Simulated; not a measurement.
# ZnS: random displacements

The task, for ZnS: see what random moves of the atoms cost.

Program: an electronic-structure code. Level of theory: DFT PBE, scalar-relativistic, plane waves, PAW. These are calculated values, not measurements.

1 further run of the same task is left out (set aside as unsound or not needed). Runs told in other sessions of the task aren't counted.

### Step 1. Starting point

It takes space group P6_3mc (No. 186, hexagonal). Conventional cell: a = 3.823 Å, b = 3.823 Å, c = 12.520 Å, α = 90.00°, β = 90.00°, γ = 120.00°. Zn (site symmetry 3m) has 4 S at 2.34 to 2.35 Å in its first shell of neighbours. S (site symmetry 3m) has 4 Zn at 2.34 to 2.35 Å in its first shell of neighbours.

As a file:

```cif
data_structure
_symmetry_space_group_name_H-M 'P 1'
_symmetry_Int_Tables_number 1
_cell_length_a 3.8227
_cell_length_b 3.8227
_cell_length_c 12.5200
_cell_angle_alpha 90.000
_cell_angle_beta 90.000
_cell_angle_gamma 120.000
_cell_volume 158.44
loop_
_atom_site_label
_atom_site_type_symbol
_atom_site_fract_x
_atom_site_fract_y
_atom_site_fract_z
_atom_site_occupancy
Zn1 Zn 0.00000 0.00000 0.00000 1
Zn2 Zn 0.00000 0.00000 0.50000 1
Zn3 Zn 0.33333 0.66667 0.25000 1
Zn4 Zn 0.66667 0.33333 0.75000 1
S1 S 0.00000 0.00000 0.18750 1
S2 S 0.00000 0.00000 0.68750 1
S3 S 0.33333 0.66667 0.43750 1
S4 S 0.66667 0.33333 0.93750 1
```

No relaxation comes first: the listed cell is the starting point.

### Step 2. Zero of energy

Reference values: F = -16890.9148 eV; pressure 1.33 GPa; largest force 0.043 eV/Å; gap on the mesh 2.13 eV. It was computed beforehand with the settings of the runs below.

### Step 3. The scan: random displacements

All atoms are moved at random with no net shift, in some cells together with a random strain.

### Step 4. Point rms move = 0.414 Å

The input, input.yaml:

```yaml
crystal:
  lattice:
    - [3.7376082103, 0.037812943, 0.0695642031]
    - [-1.8360571359, 3.2058767204, 0.0179532505]
    - [0.2278346091, 0.1994367094, 11.9867779211]
  atoms:
    - { symbol: Zn, position: [-0.0309490185, -0.0159319851, 0.0137491933] }
    - { symbol: Zn, position: [0.0275286549, 0.0232139677, 0.4833136877] }
    - { symbol: Zn, position: [0.3469228155, 0.7517114952, 0.2209787892] }
    - { symbol: Zn, position: [0.5788887119, 0.1691451795, 0.7745729409] }
    - { symbol: S, position: [-0.0390853838, -0.053438398, 0.2100591064] }
    - { symbol: S, position: [0.019208611, 0.0025832217, 0.6996843861] }
    - { symbol: S, position: [0.2749185393, 0.7362676747, 0.4187502046] }
    - { symbol: S, position: [0.8225670697, 0.3864488443, 0.9288916919] }
basis:
  ecutwfc: 420
kpoints:
  mp_grid: { grid: [12, 12, 4] }
hamiltonian:
  xc: pbe
scf:
  occupations: { method: gaussian, width: 0.05 }
output:
  forces: true
  stress: true
  eigenvalues: true
```

Command:

```bash
> dft run input.yaml --threads 2 --pin off --max-ram 5120MiB --backend cpu --events-out ev --progress --plain --runs-dir out
```

The program printed (excerpt; [...] marks lines left out):

```text
Warning: RAYON_NUM_THREADS=2 ignored (pool sized by the plan → 2); use --threads N
[...]
Pseudopotentials: kind: paw
Pseudopotential: Zn, paw, valence charge 12, recommended cutoff 420 eV (normal), Zn.paw
Pseudopotential: S, paw, valence charge 6, recommended cutoff 420 eV (normal), S.paw
Functional definition: PBE
[...]
Crystal: 8 atoms, lattice volume = 144.372 Å³
Basis set: ecut = 420 eV, 2831 PW (Γ), exchange–correlation on 50×50×162 points (8 copies of the dense FFT grid, shifted against one another)
Bands: 44, of which v1, the nominal top of the filled ones, is band 36 counted from 1 (35 counted from 0)
Symmetry: 1 space group operations
Space group: P1 (ITA 1), of the structure as read, at distance tolerance 5.2e-5 Å
k-points: 292 of 576 (time reversal used)
[...]
SCF iter   1: F=—  HF=-16885.622941 eV  |F-HF|=—  |Δ(HF+E_count)|=         —  Δρ=1.99e-3  dr2=1.33e-2  ethr=1.77e-3  ⟨swp⟩=7.6  Hψ=60712  notcnv=0  defer=60
[...]
SCF iter   8: F=-16885.617723 eV  HF=-16885.617723 eV  |F-HF|=3.11e-8  |Δ(HF+E_count)|=   4.26e-7  Δρ=6.59e-6  dr2=6.03e-8  ethr=1.39e-10  ⟨swp⟩=7.1  Hψ=61359  notcnv=0
[...]
SCF converged after 8 iterations
Free energy (F): -16885.617723 eV
[...]
E sigma→0 (E₀):  -16885.617723 eV
Fermi energy:    8.390781 eV
[...]
--- Forces (eV/Å), atoms counted from 1 ---
  atom   1  Zn     1.31753737    -0.80036758     0.63450398
  atom   2  Zn    -6.12981975     3.85453166     3.76055740
  atom   3  Zn     3.07153657    -3.43408575     1.32672963
  atom   4  Zn     0.00033251     0.47572810    -1.80732799
  atom   5  S     -3.21649893     3.57802825    -2.44353676
  atom   6  S     -0.68160807    -1.16130800    -2.14641655
  atom   7  S      6.62378081    -4.07859188    -1.52853850
  atom   8  S     -0.98524230     1.56608665     2.20403859
[...]
--- Stress (GPa, compression-positive) ---
       35.915476     -10.807173      -1.120679
      -10.807173      11.444226       3.951848
       -1.120678       3.951847      14.409368
  P = ⅓ Tr σ = 20.5897 GPa (205.897 kbar)
--- Band table (eV; the first three rows and the last of 292) ---
[...]
```

Run time: 1.7 min. Hardware: 2 threads of Arm Neoverse V1, shared host; peak memory 1.3 GiB.

### Step 5. The same system, input altered

input.yaml, as its differences from that of step 4:

```diff
@@ -17,3 +17,3 @@
 kpoints:
-  mp_grid: { grid: [12, 12, 4] }
+  mp_grid: { grid: [1, 1, 1] }
 hamiltonian:
@@ -22,5 +22,6 @@
   occupations: { method: gaussian, width: 0.05 }
+  max_iter: 80
 output:
   forces: true
+  eigenvalues: true
   stress: true
-  eigenvalues: true
```

Command:

```bash
> dft run input.yaml --threads 2 --pin off --max-ram 5120MiB --backend cpu --events-out ev --progress --plain --runs-dir out
```

The program printed (excerpt; [...] marks lines left out):

```text
Warning: RAYON_NUM_THREADS=2 ignored (pool sized by the plan → 2); use --threads N
[...]
[... 4 set-up lines as earlier in the session ...]
[...]
Crystal: 8 atoms, lattice volume = 144.372 Å³
Basis set: ecut = 420 eV, 2831 PW (Γ), exchange–correlation on 50×50×162 points (8 copies of the dense FFT grid, shifted against one another)
Bands: 44, of which v1, the nominal top of the filled ones, is band 36 counted from 1 (35 counted from 0)
[... 2 set-up lines as earlier in the session ...]
k-points: 1
[...]
SCF iter   1: F=—  HF=-16863.577284 eV  |F-HF|=—  |Δ(HF+E_count)|=         —  Δρ=4.91e-2  dr2=4.43e0  ethr=1.77e-3  ⟨swp⟩=7.0  Hψ=200  notcnv=0
[...]
SCF iter  11: F=-16862.322441 eV  HF=-16862.322441 eV  |F-HF|=2.17e-9  |Δ(HF+E_count)|=   1.55e-7  Δρ=5.08e-6  dr2=3.65e-8  ethr=1.39e-10  ⟨swp⟩=3.0  Hψ=181  notcnv=0
[...]
SCF converged after 11 iterations
Free energy (F): -16862.322441 eV
[...]
E sigma→0 (E₀):  -16862.322441 eV
Fermi energy:    9.015115 eV
[...]
--- Forces (eV/Å), atoms counted from 1 ---
  atom   1  Zn    -0.06776372    -1.79127850     1.49278150
  atom   2  Zn    -5.33110308     4.56605621     5.27733715
  atom   3  Zn     3.37263045     1.58099143     0.86351969
  atom   4  Zn    -0.05249613    -1.46149484    -0.50895102
  atom   5  S     -3.37891460    -1.25421665    -0.37019702
  atom   6  S     -0.48246194     0.92290337    -2.48044369
  atom   7  S      5.65647002    -4.89723355    -4.45964722
  atom   8  S      0.28366404     2.33425337     0.18539953
[...]
--- Stress (GPa, compression-positive) ---
       76.168837      -9.792662      -1.372184
       -9.792662      50.061711       1.513096
       -1.372185       1.513096      24.744735
  P = ⅓ Tr σ = 50.3251 GPa (503.251 kbar)
--- Band table (eV) ---
[...]
```

It took 0.88 s on 2 threads of Arm Neoverse V1, shared host; peak memory 0.3 GiB.

### Step 6. Can this result be trusted?

The program finished normally. It gives a pressure of 50 GPa, far from the sound run.

In the input, kpoints.mp_grid.grid is [1, 1, 1]. Band dispersion is ignored when only one k-point is used.

To undo it: set kpoints.mp_grid.grid to [12, 12, 4].

```csv
run,ending,energy change,pressure (GPa),gap (eV),force (eV/Å),cycles,time
step 4,converged,0,20.6,1.21,8.16,8,1.7 min
altered,converged,+2.91 eV/atom,50.3,0.94,8.78,11,0.88 s
```

Changing the k-point mesh moves the energy by +2.91 eV/atom, and the pressure goes from 20.6 to 50.3 GPa, the gap on the mesh goes from 1.21 to 0.94 eV and the largest force goes from 8.16 to 8.78 eV/Å. The energy is not variational in the mesh, so the sign tells nothing. A gap read on a mesh depends on which points the mesh holds, and a coarse mesh shifts the density too. Cost: 11 SCF cycles against 8, 0.88 s against 1.7 min.

### Step 7. rms move = 0.127 Å

The input, input.yaml:

```yaml
crystal:
  lattice:
    - [3.7642782015, 0.036665178, 0.0825883036]
    - [-1.8503861252, 3.3529696023, -0.0287775709]
    - [0.2704907558, 0.047335717, 12.7135774675]
  atoms:
    - { symbol: Zn, position: [0.0200529728, 0.0373821448, -0.0096846658] }
    - { symbol: Zn, position: [0.0078088171, 0.0139550761, 0.5001989794] }
    - { symbol: Zn, position: [0.3431683849, 0.7058577115, 0.2564583632] }
    - { symbol: Zn, position: [0.6686543885, 0.3240886318, 0.7459070752] }
    - { symbol: S, position: [0.0114955637, 0.0043884633, 0.1843686199] }
    - { symbol: S, position: [-0.0107775845, -0.0321032314, 0.68940879] }
    - { symbol: S, position: [0.3163770865, 0.6142127834, 0.4464951255] }
    - { symbol: S, position: [0.643220371, 0.3322184205, 0.9368477127] }
basis:
  ecutwfc: 420
kpoints:
  mp_grid: { grid: [12, 12, 4] }
hamiltonian:
  xc: pbe
scf:
  occupations: { method: gaussian, width: 0.05 }
output:
  forces: true
  stress: true
  eigenvalues: true
```

Command:

```bash
> dft run input.yaml --threads 2 --pin off --max-ram 5120MiB --backend cpu --events-out ev --progress --plain --runs-dir out
```

The program printed (excerpt; [...] marks lines left out):

```text
Warning: RAYON_NUM_THREADS=2 ignored (pool sized by the plan → 2); use --threads N
[...]
[... 4 set-up lines as earlier in the session ...]
[...]
Crystal: 8 atoms, lattice volume = 161.250 Å³
Basis set: ecut = 420 eV, 3173 PW (Γ), exchange–correlation on 54×54×180 points (8 copies of the dense FFT grid, shifted against one another)
Bands: 44, of which v1, the nominal top of the filled ones, is band 36 counted from 1 (35 counted from 0)
[... 1 set-up line as earlier in the session ...]
Space group: P1 (ITA 1), of the structure as read, at distance tolerance 5.4e-5 Å
k-points: 292 of 576 (time reversal used)
[...]
SCF iter   8: F=-16890.364197 eV  HF=-16890.364197 eV  |F-HF|=2.06e-8  |Δ(HF+E_count)|=   1.00e-7  Δρ=2.77e-6  dr2=1.35e-8  ethr=1.39e-10  ⟨swp⟩=8.0  Hψ=51285  notcnv=0
[...]
SCF converged after 8 iterations
Free energy (F): -16890.364197 eV
[...]
E sigma→0 (E₀):  -16890.364197 eV
Fermi energy:    6.604515 eV
[...]
--- Forces (eV/Å), atoms counted from 1 ---
  atom   1  Zn    -1.09622873    -1.04862153     0.88767627
  atom   2  Zn    -0.03255769    -1.86060728     0.65504207
  atom   3  Zn     0.39758073    -0.60229682    -0.22698995
  atom   4  Zn    -0.26484946    -0.32214131     0.40364143
  atom   5  S     -0.44170105     0.45577361     0.20479086
  atom   6  S      0.20687049     0.38110935    -0.32052743
  atom   7  S      0.03560850     1.98613186    -0.93608589
  atom   8  S      1.19528425     1.01065450    -0.66753945
[...]
--- Stress (GPa, compression-positive) ---
        3.379396       0.003525      -1.614414
        0.003526       2.376490      -2.111334
       -1.614414      -2.111334      -1.618871
  P = ⅓ Tr σ = 1.3790 GPa (13.790 kbar)
--- Band table (eV; the first three rows and the last of 292) ---
[...]
```

Wall time 1.9 min (2 threads of Arm Neoverse V1, shared host); peak memory 1.5 GiB.

### Step 8. rms move = 0.254 Å

The input, input.yaml:

```yaml
crystal:
  lattice:
    - [3.8532660396, -0.0139317117, 0.0131723116]
    - [-1.938698236, 3.330379345, 0.0311071601]
    - [0.0431415631, 0.1425501223, 12.4859145814]
  atoms:
    - { symbol: Zn, position: [0.0209070635, -0.0321585704, 0.0150863406] }
    - { symbol: Zn, position: [0.0311032172, -0.0133117641, 0.5119393153] }
    - { symbol: Zn, position: [0.3556622712, 0.6724892898, 0.2352451187] }
    - { symbol: Zn, position: [0.6913452715, 0.2749551373, 0.7518645549] }
    - { symbol: S, position: [-0.0830254439, 0.0452375932, 0.1917786071] }
    - { symbol: S, position: [-0.0415093286, 0.0051167669, 0.6718091546] }
    - { symbol: S, position: [0.3625968963, 0.7076744652, 0.4321725667] }
    - { symbol: S, position: [0.6629200527, 0.3399970823, 0.940104342] }
basis:
  ecutwfc: 420
kpoints:
  mp_grid: { grid: [12, 12, 4] }
hamiltonian:
  xc: pbe
scf:
  occupations: { method: gaussian, width: 0.05 }
output:
  forces: true
  stress: true
  eigenvalues: true
```

Command:

```bash
> dft run input.yaml --threads 2 --pin off --max-ram 5120MiB --backend cpu --events-out ev --progress --plain --runs-dir out
```

The program printed (excerpt; [...] marks lines left out):

```text
Warning: RAYON_NUM_THREADS=2 ignored (pool sized by the plan → 2); use --threads N
[...]
[... 4 set-up lines as earlier in the session ...]
[...]
Crystal: 8 atoms, lattice volume = 159.870 Å³
Basis set: ecut = 420 eV, 3121 PW (Γ), exchange–correlation on 54×54×180 points (8 copies of the dense FFT grid, shifted against one another)
Bands: 44, of which v1, the nominal top of the filled ones, is band 36 counted from 1 (35 counted from 0)
[... 2 set-up lines as earlier in the session ...]
k-points: 292 of 576 (time reversal used)
[...]
SCF iter   9: F=-16888.523730 eV  HF=-16888.523730 eV  |F-HF|=4.70e-9  |Δ(HF+E_count)|=   1.23e-7  Δρ=1.95e-6  dr2=8.62e-9  ethr=1.39e-10  ⟨swp⟩=8.2  Hψ=50318  notcnv=0
[...]
SCF converged after 9 iterations
Free energy (F): -16888.523730 eV
[...]
E sigma→0 (E₀):  -16888.523730 eV
Fermi energy:    6.910390 eV
[...]
--- Forces (eV/Å), atoms counted from 1 ---
  atom   1  Zn    -0.48378505     0.37720605    -0.69357474
  atom   2  Zn    -0.08350122     0.34375092    -3.99945940
  atom   3  Zn    -3.64150461    -1.95805994     2.60992447
  atom   4  Zn    -2.49007587     1.53541631     0.90188073
  atom   5  S      3.94719076     1.95180835    -1.76185517
  atom   6  S      2.13508866    -1.33620839     3.20024993
  atom   7  S      0.25762493    -0.54147407    -0.09087625
  atom   8  S      0.35896255    -0.37244766    -0.16627774
[...]
--- Stress (GPa, compression-positive) ---
        6.450855       2.952461      -5.245173
        2.952461       4.352998       0.053348
       -5.245173       0.053348       7.421876
  P = ⅓ Tr σ = 6.0752 GPa (60.752 kbar)
--- Band table (eV; the first three rows and the last of 292) ---
[...]
```

It took 2 min on 2 threads of Arm Neoverse V1, shared host; peak memory 1.5 GiB.

(Part 1 of 2 ends here.)
